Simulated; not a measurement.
# CdBr2: guest atoms put in, part 3 of 4

The task, for CdBr2: test it as a host for Li and test it as a host for K.

DFT r2SCAN, scalar-relativistic, plane waves, PAW.

### Step 11. More of the same log: 1 K put on empty site 1 of 1 host cells, relaxed

The COD entry's cell or inner coordinates are ideal or old and differ from later refinements, so a difference from it is no clean test against experiment.

Output, continued:

```text
SCF iter   6: F=—  HF=-15400.726712 eV  |F-HF|=—  |Δ(HF+E_count)|=   9.45e-8  Δρ=1.55e-5  dr2=1.02e-6  dr2_τ=2.02e-8  ethr=5.97e-9  ⟨swp⟩=2.0  Hψ=1419  notcnv=0
SCF iter   7: F=-15400.726711 eV  HF=-15400.726712 eV  |F-HF|=2.88e-7  |Δ(HF+E_count)|=   4.75e-8  Δρ=9.24e-6  dr2=3.84e-7  dr2_τ=4.61e-9  ethr=9.30e-10  ⟨swp⟩=3.3  Hψ=3273  notcnv=0
the search or the solves at the SCF's close seem to have found levels that the self-consistency loop had missed (the run counts 1). By its estimate they hold under 1e-12 electrons; where the run keeps them, the occupations were computed again with them
SCF 5 converged in 7 iterations: F = -15400.726711 eV  dr2 = 3.84e-7
relax step   5: F+E_penalty+E_count = -15400.72671128 eV  Δ(F+E_penalty+E_count) = -1.882e-2 eV  max|allowed force component| = 3.330e-3 eV/Å  Δτ_max = 0.0326 Å  P = -0.028 GPa  Ω = 134.115 Å³  energy of the carried Pulay correction = -6.374e-3 eV  (7 SCF iters, dr2 threshold 4.00e-7 eV, accepted)
Crystal: 4 atoms, lattice volume = 133.179 Å³
Basis set: ecut = 500 eV, 3397 PW (Γ), FFT grids on a1−a3, a2−a3, a3, exchange–correlation on 120×120×240 points (64 copies of the dense FFT grid, shifted against one another)
iter 1 solved again at ethr=7.39e-6 eV; its pass at ethr=3.10e-3 eV (dr2=3.18e-3 eV) is discarded
SCF iter   1: F=—  HF=-15400.637222 eV  |F-HF|=—  |Δ(HF+E_count)|=         —  Δρ=1.64e-3  dr2=3.27e-3  dr2_τ=1.30e-1  ethr=7.39e-6  ⟨swp⟩=2.2  Hψ=5886  notcnv=0
preconditioner: auto → LDOS  [metal: Δε(μ)=0.089 eV  Ē_g=12.632 eV  σ=0.100 eV  W_gap=0.42  n_scr=28 (ndim 8)  ℏωp=18.5 eV  f_vac=0.082  D(μ)=3.56/eV (n_scr^D=28)  β→1.0]
SCF iter   2: F=—  HF=-15400.741590 eV  |F-HF|=—  |Δ(HF+E_count)|=   1.04e-1  Δρ=8.54e-4  dr2=9.20e-4  dr2_τ=5.21e-5  ethr=7.39e-6  ⟨swp⟩=2.7  Hψ=1731  notcnv=0
SCF iter   3: F=—  HF=-15400.741770 eV  |F-HF|=—  |Δ(HF+E_count)|=   1.79e-4  Δρ=2.92e-4  dr2=9.58e-5  dr2_τ=6.02e-6  ethr=2.14e-6  ⟨swp⟩=2.0  Hψ=1206  notcnv=0
SCF iter   4: F=—  HF=-15400.741839 eV  |F-HF|=—  |Δ(HF+E_count)|=   6.94e-5  Δρ=1.54e-4  dr2=3.20e-5  dr2_τ=1.14e-6  ethr=2.23e-7  ⟨swp⟩=2.0  Hψ=1527  notcnv=0
SCF iter   5: F=—  HF=-15400.741834 eV  |F-HF|=—  |Δ(HF+E_count)|=   4.85e-6  Δρ=5.64e-5  dr2=4.61e-6  dr2_τ=1.74e-7  ethr=7.44e-8  ⟨swp⟩=2.0  Hψ=1526  notcnv=0
SCF iter   6: F=—  HF=-15400.741835 eV  |F-HF|=—  |Δ(HF+E_count)|=   4.43e-7  Δρ=2.67e-5  dr2=2.83e-6  dr2_τ=4.44e-8  ethr=1.07e-8  ⟨swp⟩=2.1  Hψ=1385  notcnv=0
SCF iter   7: F=—  HF=-15400.741834 eV  |F-HF|=—  |Δ(HF+E_count)|=   4.99e-7  Δρ=1.39e-5  dr2=6.21e-7  dr2_τ=1.62e-8  ethr=6.59e-9  ⟨swp⟩=2.2  Hψ=1105  notcnv=0
SCF iter   8: F=-15400.741834 eV  HF=-15400.741834 eV  |F-HF|=3.53e-8  |Δ(HF+E_count)|=   1.37e-7  Δρ=5.44e-6  dr2=6.62e-8  dr2_τ=4.81e-9  ethr=9.30e-10  ⟨swp⟩=5.5  Hψ=3475  notcnv=0
SCF 6 converged in 8 iterations: F = -15400.741834 eV  dr2 = 6.62e-8
relax step   6: F+E_penalty+E_count = -15400.74183391 eV  Δ(F+E_penalty+E_count) = -1.512e-2 eV  max|allowed force component| = 1.387e-2 eV/Å  Δτ_max = 0.0160 Å  P = +0.001 GPa  Ω = 133.179 Å³  energy of the carried Pulay correction = -6.192e-3 eV  (8 SCF iters, dr2 threshold 4.00e-7 eV, accepted)
Crystal: 4 atoms, lattice volume = 132.949 Å³
Basis set: ecut = 500 eV, 3367 PW (Γ), FFT grids on a1−a3, a2−a3, a3, exchange–correlation on 120×120×240 points (64 copies of the dense FFT grid, shifted against one another)
iter 1 solved again at ethr=2.08e-6 eV; its pass at ethr=3.10e-3 eV (dr2=8.95e-4 eV) is discarded
SCF iter   1: F=—  HF=-15400.715924 eV  |F-HF|=—  |Δ(HF+E_count)|=         —  Δρ=7.88e-4  dr2=9.29e-4  dr2_τ=2.59e-2  ethr=2.08e-6  ⟨swp⟩=3.0  Hψ=5600  notcnv=0
preconditioner: auto → LDOS  [metal: Δε(μ)=0.104 eV  Ē_g=12.644 eV  σ=0.100 eV  W_gap=0.47  n_scr=28 (ndim 8)  ℏωp=18.5 eV  f_vac=0.079  D(μ)=3.19/eV (n_scr^D=22)  β→1.0]
SCF iter   2: F=—  HF=-15400.743101 eV  |F-HF|=—  |Δ(HF+E_count)|=   2.72e-2  Δρ=4.86e-4  dr2=4.93e-4  dr2_τ=1.18e-5  ethr=2.08e-6  ⟨swp⟩=2.7  Hψ=1686  notcnv=0
SCF iter   3: F=—  HF=-15400.743070 eV  |F-HF|=—  |Δ(HF+E_count)|=   3.05e-5  Δρ=1.64e-4  dr2=2.75e-5  dr2_τ=1.61e-6  ethr=1.15e-6  ⟨swp⟩=2.0  Hψ=1046  notcnv=0
SCF iter   4: F=—  HF=-15400.743062 eV  |F-HF|=—  |Δ(HF+E_count)|=   7.92e-6  Δρ=4.85e-5  dr2=4.46e-6  dr2_τ=1.73e-7  ethr=6.40e-8  ⟨swp⟩=2.0  Hψ=1364  notcnv=0
SCF iter   5: F=—  HF=-15400.743060 eV  |F-HF|=—  |Δ(HF+E_count)|=   1.65e-6  Δρ=2.76e-5  dr2=1.12e-6  dr2_τ=3.15e-8  ethr=1.04e-8  ⟨swp⟩=2.0  Hψ=1213  notcnv=0
SCF iter   6: F=—  HF=-15400.743068 eV  |F-HF|=—  |Δ(HF+E_count)|=   7.26e-6  Δρ=1.63e-5  dr2=6.85e-7  dr2_τ=1.36e-8  ethr=2.61e-9  ⟨swp⟩=2.0  Hψ=1457  notcnv=0
SCF iter   7: F=—  HF=-15400.743068 eV  |F-HF|=—  |Δ(HF+E_count)|=   1.50e-7  Δρ=6.20e-6  dr2=1.52e-7  dr2_τ=1.52e-9  ethr=1.59e-9  ⟨swp⟩=2.0  Hψ=1146  notcnv=0
SCF iter   8: F=—  HF=-15400.743067 eV  |F-HF|=—  |Δ(HF+E_count)|=   3.78e-8  Δρ=1.93e-6  dr2=9.35e-9  dr2_τ=5.04e-10  ethr=3.53e-10  ⟨swp⟩=2.0  Hψ=1152  notcnv=0
SCF iter   9: F=-15400.743067 eV  HF=-15400.743067 eV  |F-HF|=7.09e-11  |Δ(HF+E_count)|=   1.01e-9  Δρ=4.16e-7  dr2=2.85e-10  dr2_τ=3.77e-11  ethr=2.14e-12  ⟨swp⟩=3.9  Hψ=3746  notcnv=0
SCF 7 converged in 9 iterations: F = -15400.743067 eV  dr2 = 2.85e-10
relax step   7: F+E_penalty+E_count = -15400.74306748 eV  Δ(F+E_penalty+E_count) = -1.234e-3 eV  max|allowed force component| = 9.448e-3 eV/Å  Δτ_max = 0.0194 Å  P = -0.029 GPa  Ω = 132.949 Å³  energy of the carried Pulay correction = -6.147e-3 eV  (9 SCF iters, accepted)
Basis set: ecut = 500 eV, 3367 PW (Γ), FFT grids on a1−a3, a2−a3, a3, exchange–correlation on 144×144×216 points (64 copies of the dense FFT grid, shifted against one another)
Initial wavefunctions: pseudopotential atomic-orbital guess (no wavefunctions were taken with the density)
iter 1 solved again at ethr=2.74e-7 eV; its pass at ethr=3.10e-3 eV (dr2=1.18e-4 eV) is discarded
SCF iter   1: F=—  HF=-15400.752020 eV  |F-HF|=—  |Δ(HF+E_count)|=         —  Δρ=5.42e-4  dr2=5.53e-5  dr2_τ=3.63e-4  ethr=2.74e-7  ⟨swp⟩=3.2  Hψ=6287  notcnv=0
preconditioner: auto → LDOS  [metal: Δε(μ)=0.104 eV  Ē_g=12.647 eV  σ=0.100 eV  W_gap=0.47  n_scr=28 (ndim 8)  ℏωp=18.5 eV  f_vac=0.078  D(μ)=3.18/eV (n_scr^D=22)  β→1.0]
SCF iter   2: F=—  HF=-15400.752112 eV  |F-HF|=—  |Δ(HF+E_count)|=   9.13e-5  Δρ=1.24e-4  dr2=1.13e-5  dr2_τ=7.09e-7  ethr=1.29e-7  ⟨swp⟩=2.0  Hψ=1468  notcnv=0
SCF iter   3: F=—  HF=-15400.752097 eV  |F-HF|=—  |Δ(HF+E_count)|=   1.42e-5  Δρ=7.01e-5  dr2=4.24e-6  dr2_τ=2.10e-7  ethr=2.62e-8  ⟨swp⟩=2.0  Hψ=1476  notcnv=0
SCF iter   4: F=—  HF=-15400.752021 eV  |F-HF|=—  |Δ(HF+E_count)|=   7.68e-5  Δρ=2.39e-5  dr2=5.18e-7  dr2_τ=2.02e-8  ethr=9.86e-9  ⟨swp⟩=2.0  Hψ=1041  notcnv=0
SCF iter   5: F=—  HF=-15400.752020 eV  |F-HF|=—  |Δ(HF+E_count)|=   1.77e-7  Δρ=4.79e-6  dr2=2.62e-8  dr2_τ=4.52e-10  ethr=1.20e-9  ⟨swp⟩=2.1  Hψ=1453  notcnv=0
SCF iter   6: F=—  HF=-15400.752020 eV  |F-HF|=—  |Δ(HF+E_count)|=   9.35e-9  Δρ=8.03e-7  dr2=2.22e-9  dr2_τ=4.32e-11  ethr=6.09e-11  ⟨swp⟩=2.0  Hψ=1454  notcnv=0
SCF iter   7: F=-15400.752020 eV  HF=-15400.752020 eV  |F-HF|=1.47e-10  |Δ(HF+E_count)|=  2.69e-10  Δρ=2.97e-7  dr2=2.65e-10  dr2_τ=1.71e-11  ethr=2.14e-12  ⟨swp⟩=4.7  Hψ=2978  notcnv=0
SCF 8 converged in 7 iterations: F = -15400.752020 eV  dr2 = 2.65e-10
relax step   8: F+E_penalty+E_count = -15400.75202041 eV  Δ(F+E_penalty+E_count) = -8.953e-3 eV  max|allowed force component| = 8.831e-3 eV/Å  Δτ_max = 0.0000 Å  P = -0.026 GPa  Ω = 132.949 Å³  stress off target by 2.76e-2 GPa  SCF on the basis re-selected at this cell (its energy is not comparable with the rows above)  (7 SCF iters)
basis re-selected at this cell: Δ(F+E_penalty+E_count) = -8.953e-3 eV, ΔP = +0.004 GPa vs the last step (what re-selecting the basis moved, of the pressure what is left beyond the Pulay correction that the steps carried, after the strain that the cell walked since its last selection, with what the two solves' SCF thresholds leave and, on support functions, any second-order correction that the steps lacked; it is no measure of the basis error at this ecutwfc). The dense FFT grid was sized anew with the basis: this SCF ran on 36×36×54 points, the steps before it on 30×30×60, so part of this shift can come from that change (see relax.cell in the input reference). This SCF's stress stands 2.76e-2 GPa from its target on what of the cell is left free (relax.cell.stress_tol is 2.40e-1 GPa) and its largest allowed force component is 8.83e-3 eV/Å (relax.f_tol is 3.25e-2 eV/Å): within both
SCF converged after 7 iterations
Free energy (F): -15400.752020 eV
Harris-Foulkes:  -15400.752020 eV  (|F-HF|=1.47e-10)
Internal energy: -15400.736120 eV  (E = F + TS)
E sigma→0 (E₀):  -15400.744070 eV
Entropy (-TS):   -0.015900 eV (-3.975 meV/atom)
Fermi energy:    5.463914 eV
--- Per-component energies (eV) ---
  E_band       = -735.393532
  E_kinetic    = 1027.560024
  E_local      = -5517.350311  (includes V_loc(G=0)·N_el)
  E_nonlocal   = 187.019626
  E_hartree    = 2398.497105
  E_xc         = -802.799606
  E_vxc        = -660.189196  (∫ρ·V_xc dr)
  E_paw        = -9435.370403  (= ΣΔE_a)
  E_vpaw       = -609.671700  (= ΣTr[D̂ρ^β])
  E_aug_tail   = 0.000003  (compensation charges beyond the density's cutoff)
  E_vtau       = 40.243285  (kinetic-family band-sum trace: ∫τ·v_τ [+ j·A + Jᵃ·Aᵃ] dr)
  E_ewald      = -3257.215216
  E_core_change = -1.077343  (= ΣΔE_core)
  E_smearing   = -0.015900  (= −TS)
  E_closure    = -0.000000  (closes the sum)
  Σ components = -15400.752020   (vs F -15400.752020, Δ=0.00e0)
--- Forces (eV/Å), atoms counted from 1 ---
  atom   1  Cd    -0.00000000    -0.00000000     0.00000000
  atom   2  Br    -0.00000000     0.00000000    -0.00883149
  atom   3  Br     0.00000000    -0.00000000     0.00883149
  atom   4  K     -0.00000000     0.00000000    -0.00000000
  max |Σ_I F_I| component: 1.73e-18 eV/Å
--- Stress (GPa, compression-positive) ---
       -0.024582       0.000000       0.000000
        0.000000      -0.024582       0.000000
        0.000000       0.000000      -0.027610
  P = ⅓ Tr σ = -0.0256 GPa (-0.256 kbar)
--- Band table (eV; the first three rows and the last of 32) ---
  k-point 0: bands = ["-100.3450", "-60.5143", "-60.4952", "-60.4952", "-26.8245", "-10.9801", "-10.8562", "-9.5371", "-9.5371", "-9.4281", "-3.8025", "-3.8025", "-3.7605", "-3.7107", "-3.7107", "0.2636", "1.6553", "1.6553", "1.7374", "1.7374", "2.1271", "4.2257", "7.4964", "9.8234", "9.8234", "10.1257"]
  k-point 1: bands = ["-100.3450", "-60.5143", "-60.4952", "-60.4952", "-26.8238", "-10.9705", "-10.8387", "-9.5411", "-9.5238", "-9.4563", "-3.7939", "-3.7743", "-3.7493", "-3.7155", "-3.7074", "0.3055", "1.2355", "1.4717", "1.5406", "1.8120", "2.0468", "4.8135", "7.8914", "8.8650", "9.9910", "10.3433"]
  k-point 2: bands = ["-100.3450", "-60.5143", "-60.4953", "-60.4952", "-26.8223", "-10.9334", "-10.8226", "-9.5492", "-9.5422", "-9.4641", "-3.7857", "-3.7439", "-3.7205", "-3.7066", "-3.6912", "0.1843", "0.8996", "1.2369", "1.2383", "1.8368", "1.8612", "5.4343", "8.2010", "9.2180", "10.4090", "10.4883"]
  k-point 31: bands = ["-100.3450", "-60.5143", "-60.4952", "-60.4952", "-26.8245", "-11.0364", "-10.7898", "-9.5372", "-9.5372", "-9.4409", "-3.8013", "-3.8013", "-3.7541", "-3.7103", "-3.7103", "0.5605", "1.4455", "1.5713", "1.5713", "1.8202", "1.8202", "4.9648", "7.1929", "9.4790", "9.4790", "9.8309"]
--- Relaxed structure (7 steps of the walk, 7 accepted, 1 SCFs on fresh bases) ---
  F+E_penalty+E_count = -15400.75202041 eV   max|allowed force component| = 8.831e-3 eV/Å   (the final SCF, on the basis selected at the relaxed cell)
  cell:  # Å, volume = 132.9490 Å³
    - [2.366074036104245, 1.3660534815536265, 6.855476400777814]
    - [-2.366074036104245, 1.3660534815536265, 6.855476400777814]
    - [6.195234328343469e-33, -2.732106963448485, 6.855476400709818]
  atoms:
    - { symbol: Cd, position: [-3.839106896394639e-19, -3.8391068963946523e-19, -3.8391068947428322e-19] }
    - { symbol: Br, position: [0.2582853448915783, 0.2582853448915783, 0.25828534489157834] }
    - { symbol: Br, position: [0.7417146551084216, 0.7417146551084216, 0.7417146551084218] }
    - { symbol: K, position: [0.5, 0.5, 0.5000000000000001] }
```

Wall time 44 s (2 threads of AMD EPYC 7R43 (Zen 3), shared host); peak memory 0.81 GiB.

Step by step:

```
step  energy from step 1 (eV/cell)  largest force component (eV/Å)  pressure (GPa)  volume (Å³)
   1                        0.0000                          1.3114           10.02       105.15
   2                       -0.8154                          0.2511            2.86       119.96
   3                       -0.9395                          0.0581            1.00       127.83
   4                       -0.9906                          0.0338           -0.05       134.07
   5                       -1.0094                          0.0033           -0.03       134.11
   6                       -1.0245                          0.0139            0.00       133.18
   7                       -1.0258                          0.0094           -0.03       132.95
   8                       -1.0347                          0.0088           -0.03       132.95
```

Step 1 is the start. Step 8 repeats the geometry before on a plane-wave basis chosen anew for that cell, so the energy can jump there without any move; the table keeps such jumps.

| input's cell | before | after | change |
| --- | --- | --- | --- |
| a (Å) | 7.880 | 7.380 | -6.3 % |
| b (Å) | 7.880 | 7.380 | -6.3 % |
| c (Å) | 7.880 | 7.380 | -6.3 % |
| α (°) | 29.52 | 37.40 | +7.88° |
| β (°) | 29.52 | 37.40 | +7.88° |
| γ (°) | 29.52 | 37.40 | +7.88° |
| volume (Å³/atom) | 26.29 | 33.24 | +26.4 % |

The largest move, 0.12 Å, apart from the change of the cell, is shared by several atoms, Br3 among them.

[end of part 3 of 4]
